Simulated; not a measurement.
Relaxation of a periodic cell of 17 atoms, Mg₈CuO₈ (host MgO, host structure Fm-3m, interstitial Cu), cell charge +1, to a largest force component of 0.03 eV/Å in at most 60 steps.

Level of theory: DFT PBEsol, scalar-relativistic, plane waves, PAW. Settings: PAW set soft_1, cutoff 420 eV, k mesh 2x2x2, gaussian smearing 0.05 eV, no spin polarisation.

```xyz
17
Lattice="0.0000 4.3520 4.3520 4.3520 0.0000 4.3520 4.3520 4.3520 0.0000" Properties=species:S:1:pos:R:3
Mg 0.000 0.000 0.000
O 2.176 2.176 2.176
Mg 2.176 2.176 0.000
O 4.352 4.352 2.176
Mg 2.176 0.000 2.176
O 4.352 2.176 4.352
Mg 4.352 2.176 2.176
O 6.528 4.352 4.352
Mg 0.000 2.176 2.176
O 2.176 4.352 4.352
Mg 2.176 4.352 2.176
O 4.352 6.528 4.352
Mg 2.176 2.176 4.352
O 4.352 4.352 6.528
Mg 4.352 4.352 4.352
O 6.528 6.528 6.528
Cu 7.601 5.436 5.457
```

Q: Where does it end, and by what steps?

A: The forces met the threshold. Limits of this set-up: coarse k mesh, PAW files made for another functional, charged cell in a uniform background, uncorrected. After 4 steps the energy has fallen by 4.312 eV; Mg11 moved furthest, 0.25 Å.

| step | energy less start (eV) | largest force component (eV/Å) | accepted |
| --- | --- | --- | --- |
| 0 | 0.0000 | 5.147 | yes |
| 1 | -3.3315 | 1.967 | yes |
| 2 | -4.2479 | 0.304 | yes |
| 3 | -4.3110 | 0.047 | yes |
| 4 | -4.3121 | 0.008 | yes |

```xyz
17
Lattice="0.0000 4.3520 4.3520 4.3520 0.0000 4.3520 4.3520 4.3520 0.0000" Properties=species:S:1:pos:R:3
Mg 0.144 -0.146 -0.144
O 2.167 2.184 2.185
Mg 2.162 2.189 -0.012
O 4.403 4.300 2.229
Mg 2.162 -0.013 2.190
O 4.403 2.228 4.301
Mg 4.364 2.189 2.190
O 6.475 4.300 4.301
Mg 0.145 2.321 2.322
O 2.167 4.344 4.345
Mg 2.030 4.206 2.323
O 4.359 6.536 4.345
Mg 2.030 2.321 4.208
O 4.359 4.344 6.537
Mg 4.365 4.338 4.340
O 6.475 6.580 6.581
Cu 7.615 5.440 5.441
```

Whether the end is a true minimum wasn't checked by a vibrational analysis.

Time of the run: 36 s on 1 thread of Intel(R) Xeon(R) Platinum 8259CL CPU @ 2.50GHz (Skylake/Cascade Lake) (shared host), peak memory 0.55 GiB.
